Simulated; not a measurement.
# ZrS3: As on a Zr site, part 2 of 4

What does As on a Zr site do to the electrons of ZrS3 (P2_1/m host)? The defect is relaxed in a supercell and its densities are compared with the perfect crystal's.

DFT PBE, scalar-relativistic, plane waves, PAW. The steps go on from the part before.

## Step 4: The neutral defect

Input file input.yaml:

```yaml
crystal:
  lattice:
    - [-3.990267, 3.651625, -9.120816]
    - [-6.366702, 3.651625, 9.120816]
    - [10.356969, 7.303249, 0.0]
  atoms:
    - { symbol: As, position: [0.8140116877, 0.4250979193, 0.2534271614], spin: 0.2 }
    - { symbol: Zr, position: [0.2910214546, 0.9418150885, 0.2587609374] }
    - { symbol: Zr, position: [0.0437841114, 0.6986094275, 0.5083584159] }
    - { symbol: Zr, position: [0.5405389949, 0.1919080501, 0.5085374504] }
    - { symbol: Zr, position: [0.2933301234, 0.9396505265, 0.7584179006] }
    - { symbol: Zr, position: [0.7900074258, 0.4426092886, 0.7586201663] }
    - { symbol: Zr, position: [0.5337468156, 0.18947756, 0.0087500921] }
    - { symbol: Zr, position: [0.0405214179, 0.6928036747, 0.0086010295] }
    - { symbol: Zr, position: [0.7088293774, 0.0554089673, 0.2425049636] }
    - { symbol: Zr, position: [0.2126588895, 0.558471888, 0.2406777609] }
    - { symbol: Zr, position: [0.957985265, 0.3077745909, 0.4918242103] }
    - { symbol: Zr, position: [0.460493688, 0.8084902663, 0.4915859351] }
    - { symbol: Zr, position: [0.2075841319, 0.5582608948, 0.7406582946] }
    - { symbol: Zr, position: [0.7082897489, 0.0591513386, 0.7419525079] }
    - { symbol: Zr, position: [0.4585288167, 0.8072960859, 0.9910030172] }
    - { symbol: Zr, position: [0.9592793735, 0.3078715095, 0.9898472827] }
    - { symbol: S, position: [0.8781416877, 0.0559140199, 0.4081514544] }
    - { symbol: S, position: [0.3798526876, 0.5569068512, 0.4065231418] }
    - { symbol: S, position: [0.1281948602, 0.3074909485, 0.6568881278] }
    - { symbol: S, position: [0.6291788787, 0.8079207987, 0.657426632] }
    - { symbol: S, position: [0.3764843846, 0.5559466226, 0.905694386] }
    - { symbol: S, position: [0.8787096339, 0.0571754856, 0.9065712363] }
    - { symbol: S, position: [0.627877483, 0.8034123682, 0.1544379722] }
    - { symbol: S, position: [0.1280748079, 0.306692032, 0.1551325393] }
    - { symbol: S, position: [0.6256724983, 0.4370193247, 0.1112922459], spin: 0.08 }
    - { symbol: S, position: [0.1226002046, 0.9445235539, 0.0955919571] }
    - { symbol: S, position: [0.888111776, 0.7438041978, 0.3720688691], spin: 0.09 }
    - { symbol: S, position: [0.37523892, 0.1947881899, 0.3435249826] }
    - { symbol: S, position: [0.1310030461, 0.9542743216, 0.6020656002] }
    - { symbol: S, position: [0.623072588, 0.4440433591, 0.5922558228] }
    - { symbol: S, position: [0.3699968059, 0.1944942467, 0.8466002351] }
    - { symbol: S, position: [0.8705444642, 0.6940552931, 0.8448389871] }
    - { symbol: S, position: [0.7802698128, 0.221385835, 0.1207047896], spin: 0.2 }
    - { symbol: S, position: [0.2795708172, 0.7247987654, 0.121519532] }
    - { symbol: S, position: [0.0358843945, 0.4768204642, 0.3720658522], spin: 0.2 }
    - { symbol: S, position: [0.5309466392, 0.9755951117, 0.3716794809] }
    - { symbol: S, position: [0.2805619863, 0.7247641494, 0.6211297213] }
    - { symbol: S, position: [0.7804359102, 0.2270213805, 0.6221040459] }
    - { symbol: S, position: [0.531450434, 0.9758973537, 0.8724823148] }
    - { symbol: S, position: [0.0287447949, 0.4756654241, 0.8717641531] }
    - { symbol: S, position: [0.7206691619, 0.2711433223, 0.3762260016] }
    - { symbol: S, position: [0.2224674033, 0.775137838, 0.3783025449] }
    - { symbol: S, position: [0.9688886631, 0.5255425361, 0.6270234836] }
    - { symbol: S, position: [0.4700565342, 0.0246576759, 0.6280013243] }
    - { symbol: S, position: [0.2190472851, 0.7736571485, 0.8785680324] }
    - { symbol: S, position: [0.7182754732, 0.2750169059, 0.8796444179] }
    - { symbol: S, position: [0.4693180846, 0.0224618508, 0.1281904185] }
    - { symbol: S, position: [0.9727656778, 0.5229737961, 0.1300970373] }
    - { symbol: S, position: [0.468906709, 0.3253557137, 0.167559515], spin: 0.08 }
    - { symbol: S, position: [0.0181211528, 0.8392375675, 0.1926185883] }
    - { symbol: S, position: [0.7787989146, 0.5918820166, 0.4219553784], spin: 0.09 }
    - { symbol: S, position: [0.2689346412, 0.0920106223, 0.4413048094] }
    - { symbol: S, position: [0.017786386, 0.8431072698, 0.6897252085] }
    - { symbol: S, position: [0.5189561086, 0.3436332547, 0.691500667] }
    - { symbol: S, position: [0.2587366413, 0.0831294669, 0.9350708147] }
    - { symbol: S, position: [0.768716079, 0.5918072568, 0.9438664417] }
    - { symbol: S, position: [0.9803817298, 0.1559001575, 0.30819609] }
    - { symbol: S, position: [0.4838272704, 0.6583390661, 0.3081310169] }
    - { symbol: S, position: [0.2293545796, 0.4069393508, 0.55616813] }
    - { symbol: S, position: [0.7309856862, 0.9099508599, 0.5584898726] }
    - { symbol: S, position: [0.4790981716, 0.6564189397, 0.8061831165] }
    - { symbol: S, position: [0.9795097812, 0.1569366825, 0.8058660086] }
    - { symbol: S, position: [0.7302928501, 0.9072493228, 0.0568795877] }
    - { symbol: S, position: [0.230810657, 0.4074962206, 0.0560857533] }
magnetization:
  spin_polarized: true
basis:
  ecutwfc: 420
  fft_grid_basis: typed
kpoints:
  mp_grid: { grid: [1, 1, 1] }
hamiltonian:
  xc: pbe
  pseudopotentials: { kind: paw }
scf:
  occupations: { method: gaussian, width: 0.05 }
output:
  forces: true
  stress: false
  eigenvalues: true
  bader: true
  write_density: true
  volumetric_format: npy
  populations: true
```

Launch:

```
dft run input.yaml --threads 8 --pin off --max-ram 16384MiB --backend cpu --events-out ev --progress --plain --runs-dir out
```

Output:

```text
Warning: RAYON_NUM_THREADS=8 ignored (pool sized by the plan → 8); use --threads N
Engine: dft, x86_64-unknown-linux-gnu
Pseudopotentials: kind: paw
Pseudopotential: As, paw, valence charge 15, recommended cutoff 420 eV (normal), As.paw
Pseudopotential: Zr, paw, valence charge 12, recommended cutoff 420 eV (normal), Zr.paw
Pseudopotential: S, paw, valence charge 6, recommended cutoff 420 eV (normal), S.paw
Functional definition: PBE
  parameter kappa = 0.804
  parameter beta = 0.06672455060314922
  exchange = pbe_x(kappa = kappa, mu = beta*pi^2/3)
  correlation = pbe_c(beta = beta)
Crystal: 64 atoms, lattice volume = 1379.788 Å³
Basis set: ecut = 420 eV, 27007 PW (Γ), exchange–correlation on 144×160×180 points (8 copies of the dense FFT grid, shifted against one another)
Bands: 306, of which v1, the nominal top of the filled ones, is band 242 counted from 1 (241 counted from 0)
Symmetry: 1 space group operations
Space group: P1 (ITA 1), of the structure as read, at distance tolerance 1.1e-4 Å
Magnetic group: BNS 1.1 (UNI 1), of the structure as read, at distance tolerance 1.1e-4 Å
k-points: 1
Non-local potential: As, projectors of the file, l = 0: 2, l = 1: 2, l = 2: 3, l = 3: 1
Non-local potential: Zr, projectors of the file, l = 0: 3, l = 1: 2, l = 2: 2, l = 3: 2
Non-local potential: S, projectors of the file, l = 0: 2, l = 1: 2, l = 2: 2
PAW form: soft (Blöchl's): semilocal exchange-correlation on the pseudo side does not see the compensation charge
PAW one-centre angular grid: As, 590 points (default); XC on 64 Gauss nodes
PAW one-centre angular grid: Zr, 590 points (default); XC on 64 Gauss nodes
PAW one-centre angular grid: S, 110 points (default); XC on 64 Gauss nodes
Initial density: superposition of atomic densities (chi_scale 0.1, normalization cell, long waves kept (reshape's long-wave potential 0.52 eV rms))
Starting moments: Σ|m| = 0.94 μB on 7 of 64 sites
Initial wavefunctions: pseudopotential atomic-orbital guess
Functional: x = pbe(κ = 0.804, μ = 0.2195149727645171), c = pbe(β = 0.06672455060314922)
SCF iter   1: F=—  HF=-111020.559078 eV  |F-HF|=—  |Δ(HF+E_count)|=         —  Δρ=2.86e-2 (↑2.86e-2 ↓2.80e-2)  dr2=2.90e2  dr2_m=2.10e-2  M=0.012 μB ∫|m|=0.138 μB  β_m=0.30  ethr=3.10e-3  ⟨swp⟩=6.0  Hψ=2452  notcnv=0
Mixer restart at iter 1: flushing history
preconditioner: auto → Kerker (q_TF=auto, 2.290 Å⁻¹)  [metal: Δε(μ)=0.001 eV  Ē_g=8.024 eV  σ=0.050 eV  W_gap=0.01  n_scr=284 (ndim 8)  ℏωp=18.8 eV  f_vac=0.010  D(μ)=23.24/eV (n_scr^D=122)]
spin=Collinear: Kerker preconditioning applied to the charge; magnetization (m = ρ↑ − ρ↓) channel mixes plain (no charge-response kernel on spin).
SCF iter   2: F=—  HF=-111004.939718 eV  |F-HF|=—  |Δ(HF+E_count)|=    1.56e1  Δρ=1.91e-2 (↑1.91e-2 ↓1.91e-2)  dr2=1.44e2  dr2_m=1.62e-2  M=0.634 μB ∫|m|=0.700 μB  β_m=0.57  ethr=3.10e-3  ⟨swp⟩=2.0  Hψ=982  notcnv=0  defer=108
[... 1 line left out ...]
spin=Collinear: Resta preconditioning applied to the charge; magnetization (m = ρ↑ − ρ↓) channel mixes plain (no charge-response kernel on spin).
[... 9 lines left out ...]
SCF iter  12: F=—  HF=-110985.454041 eV  |F-HF|=—  |Δ(HF+E_count)|=   1.70e-6  Δρ=2.18e-6 (↑2.15e-6 ↓2.18e-6)  dr2=5.74e-7  dr2_m=8.39e-10  M=0.999 μB ∫|m|=1.173 μB  β_m=0.96  ethr=7.95e-10  ⟨swp⟩=2.0  Hψ=967  notcnv=0  defer=112
SCF iter  13: F=—  HF=-110985.454041 eV  |F-HF|=—  |Δ(HF+E_count)|=   3.26e-7  Δρ=9.96e-7 (↑9.35e-7 ↓9.96e-7)  dr2=1.16e-7  dr2_m=2.54e-10  M=0.999 μB ∫|m|=1.173 μB  β_m=0.94  ethr=1.19e-10  ⟨swp⟩=2.0  Hψ=1065  notcnv=0  defer=112
SCF iter  14: F=-110985.454041 eV  HF=-110985.454041 eV  |F-HF|=1.60e-8  |Δ(HF+E_count)|=   3.06e-8  Δρ=4.89e-7 (↑4.46e-7 ↓4.89e-7)  dr2=3.01e-8  dr2_m=7.35e-11  M=0.999 μB ∫|m|=1.173 μB  ethr=2.07e-11  ⟨swp⟩=11.0  Hψ=2997  notcnv=0
SCF 1 converged in 14 iterations: F = -110985.454041 eV  dr2 = 3.01e-8
SCF converged after 14 iterations
Magnetization: 0.9991 μB (241.9996 up, 241.0004 down)
Absolute magnetization: 1.1669 μB (∫|ρ↑−ρ↓|, with the PAW one-centre terms)
[... 112 lines left out ...]
    19      S      6.0664    -0.0002
    20      S      6.0645     0.0026
    21      S      6.0633     0.0052
    22      S      6.0652     0.0031
    23      S      6.0649     0.0006
    24      S      6.0184     0.1513
    25      S      6.0770     0.0053
    26      S      6.0953     0.1870
    27      S      6.0542     0.0026
    28      S      6.0436     0.0178
    29      S      6.0585     0.0022
    30      S      6.0599     0.0077
    31      S      6.0658     0.0008
    32      S      6.2870     0.0620
    33      S      6.3659     0.0001
    34      S      6.2956     0.0602
    35      S      6.3627     0.0001
    36      S      6.3723     0.0012
    37      S      6.3655     0.0005
    38      S      6.3721     0.0011
    39      S      6.3673     0.0009
    40      S      6.3459     0.0089
    41      S      6.3620     0.0019
    42      S      6.3827    -0.0001
    43      S      6.3649    -0.0000
    44      S      6.3636     0.0004
    45      S      6.3831     0.0002
    46      S      6.3651     0.0022
    47      S      6.3323     0.0115
    48      S      6.1039     0.1692
    49      S      6.0626     0.0042
    50      S      6.0284     0.1814
    51      S      6.0852     0.0040
    52      S      6.0705     0.0088
    53      S      6.0753     0.0011
    54      S      6.0539     0.0163
    55      S      6.0683     0.0019
    56      S      6.0769     0.0009
    57      S      6.0675     0.0028
    58      S      6.0734     0.0069
    59      S      6.0616     0.0003
    60      S      6.0755     0.0027
    61      S      6.0680     0.0011
    62      S      6.0729     0.0042
    63      S      6.0546     0.0118
  spilling = 0.007128 (of n_electrons = 483.000000)
--- Bader charges: 64 sites ---
  site symbol  charge [e]  shift [e]    m [muB]
     0     As      0.9364     0.0026     0.0372
     1     Zr      2.0180     0.0012    -0.0004
     2     Zr      2.0060     0.0013    -0.0096
     3     Zr      2.0152     0.0012     0.0002
     4     Zr      2.0098     0.0013     0.0082
     5     Zr      2.0183     0.0012    -0.0001
     6     Zr      2.0063     0.0013    -0.0076
     7     Zr      2.0145     0.0012    -0.0012
     8     Zr      2.0097     0.0013     0.0007
     9     Zr      2.0080     0.0013    -0.0009
    10     Zr      2.0129     0.0012     0.0009
    11     Zr      2.0166     0.0013     0.0008
    12     Zr      2.0184     0.0012     0.0005
    13     Zr      2.0171     0.0012     0.0034
    14     Zr      2.0174     0.0012    -0.0005
    15     Zr      2.0108     0.0012     0.0001
    16      S     -0.4621     0.0004     0.0086
    17      S     -0.4675     0.0004     0.0025
    18      S     -0.4675     0.0004     0.0017
    19      S     -0.4697     0.0004     0.0010
    20      S     -0.4685     0.0004     0.0032
    21      S     -0.4683     0.0004     0.0057
    22      S     -0.4650     0.0003     0.0036
    23      S     -0.4699     0.0004     0.0009
    24      S     -0.3474     0.0008     0.1496
    25      S     -0.4880     0.0005     0.0049
    26      S     -0.3334     0.0001     0.1736
    27      S     -0.4584     0.0003     0.0039
    28      S     -0.4497     0.0004     0.0193
    29      S     -0.4625     0.0003     0.0031
    30      S     -0.4671     0.0004     0.0089
    31      S     -0.4741     0.0004     0.0010
    32      S     -0.8873     0.0011     0.0615
    33      S     -1.0768     0.0005     0.0001
    34      S     -0.8970     0.0011     0.0596
    35      S     -1.0767     0.0005     0.0004
    36      S     -1.0859     0.0005     0.0019
    37      S     -1.0786     0.0005     0.0013
    38      S     -1.0857     0.0005     0.0017
    39      S     -1.0797     0.0005     0.0013
    40      S     -0.9714     0.0006     0.0143
    41      S     -1.0817     0.0005     0.0019
    42      S     -1.0805     0.0005     0.0002
    43      S     -1.0798     0.0005     0.0007
    44      S     -1.0799     0.0005     0.0010
    45      S     -1.0809     0.0005     0.0005
    46      S     -1.0815     0.0005     0.0023
    47      S     -0.9555     0.0008     0.0171
    48      S     -0.3408     0.0001     0.1570
    49      S     -0.4605     0.0002     0.0054
    50      S     -0.3453     0.0007     0.1792
    51      S     -0.4885     0.0005     0.0037
    52      S     -0.4692     0.0004     0.0094
    53      S     -0.4766     0.0004     0.0012
    54      S     -0.4532     0.0003     0.0176
    55      S     -0.4650     0.0003     0.0027
    56      S     -0.4717     0.0004     0.0011
    57      S     -0.4643     0.0003     0.0028
    58      S     -0.4681     0.0003     0.0072
    59      S     -0.4655     0.0004     0.0013
    60      S     -0.4704     0.0004     0.0026
    61      S     -0.4672     0.0004     0.0014
    62      S     -0.4707     0.0004     0.0050
    63      S     -0.4602     0.0004     0.0127
  estimated error of the sums over rays = 7.0e-4 e
```

Wall time 1.7 min (8 threads of AMD EPYC 7R43 (Zen 3), shared host); peak memory 2.7 GiB.

Spin density, up less down.

Spin density, up less down in a lattice plane of the grid's cell (edges 10.60 and 12.67 Å, at 0.437 of the third edge), which holds As and Zr and S.

Ten even steps from ' ' (-14.49 × 10⁻³ e/Å³) to '@' (66.64 × 10⁻³ e/Å³):
```
........................................
........................................
........................................
........................................
........................................
........................................
........................................
............::..........................
........::..............................
........................................
..::::..................................
..::::::....................::::......::
==..........................::........--
--::............................----..::
::....................::......::  ..::..
..........................--::..::::::..
........................::@@%%::........
::......::..........::++**::++::::......
::....::::..::......::**@@--..........::
....................::::::::............
```
Columns run along the first of these edges and rows up along the second, over one cell in 20 and 20 even steps from the bottom left corner. Atoms in the plane (fractional): As at (0.81, 0.25), Zr at (0.79, 0.76), S at (0.63, 0.11), S at (0.62, 0.59).

*How large is the moment, and where does it sit?*

The supercell carries 1.0 μB.
The unpaired spin is localised: about 85 % lies on the atoms within 3.2 Å of the site, which are 15 % of all atoms; mostly on two S atoms 2.4 Å from the site (30 % together), two S atoms 3.2 Å from the site (30 % together) and two S atoms 2.7 Å from the site (10 % together).

Density of the defect cell less that of the perfect one in a lattice plane of the grid's cell (edges 10.60 and 12.67 Å, at 0.437 of the third edge), which holds As and Zr and S.

Ten even steps from ' ' (-2.23 e/Å³) to '@' (16.00 e/Å³):
```
........................................
........................................
........................................
........................................
........................................
........................................
........................................
........................................
........................................
........................................
........................................
........................................
........................................
..............................  ..::....
............................    @@**....
..............................  ........
........................................
........................................
........................................
........................................
```
Columns run along the first of these edges and rows up along the second, over one cell in 20 and 20 even steps from the bottom left corner. Atoms in the plane (fractional): As at (0.81, 0.25), Zr at (0.79, 0.76), S at (0.63, 0.11), S at (0.62, 0.59).

[end of part 2 of 4]
